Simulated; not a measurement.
**Sb³⁺ in [Kr] 4d10 5s2: an all-electron calculation**

Aim: the levels, the sizes of the orbitals and the parts of the energy of the antimony ion Sb3+.

Method: Dirac Kohn-Sham, PBE, spin-unpolarised, spherical densities, point nucleus. Code: a radial shooting solver on a logarithmic mesh, Libxc functionals.

### 1 What is computed

```
element       : antimony (Z = 51)
charge        : +3
electrons     : 48
configuration : [Kr] 4d10 5s2
```

Outer shells as boxes (Hund's rule):

Sb³⁺
```
[Kr] core
4d [↑↓][↑↓][↑↓][↑↓][↑↓]
5s [↑↓]
```

### 2 Self-consistent calculation

Input:

```text
Z 51
configuration [Kr] 4d10 5s2
relativity Dirac
functional pbe,pbe
spin unpolarised
j_filling energy
nucleus point
c 137.035999084
```

Launch:

```bash
$ python run_ks.py task.json out
```

This one command runs every case of the session in turn.

What does the calculation give?

The runs gave:

```
                        quantity                   value
                    total energy     -6481.70501 hartree
exchange-correlation share of it                  2.62 %
                            −T/E                  1.0553
          highest occupied level       5s1/2, -38.896 eV
    most extended occupied level  5s1/2, <r> = 2.02 bohr
 radius at density 0.001 e/bohr³               3.45 bohr
    maxima of the radial density                       4
         ionisation energy, NIST         43.80 (exp.) eV
```

**Reading.** 5 principal shells are occupied and 4 maxima appear in the radial density; where shells overlap, one shows as a shoulder or not at all. Relativity lifts −T/E to 1.055. The top level binds by 38.896 eV, 89 % of the NIST ionisation energy of 43.80 eV; the potential of a semilocal functional falls off too fast, so its top eigenvalue is too shallow. 

**Sources of the measured values.**

From NIST: ionisation energy of Sb³⁺ 43.804 ± 0.025 eV.

Run time: the run behind this took 0.19 s of wall time on one thread (processor not recorded).
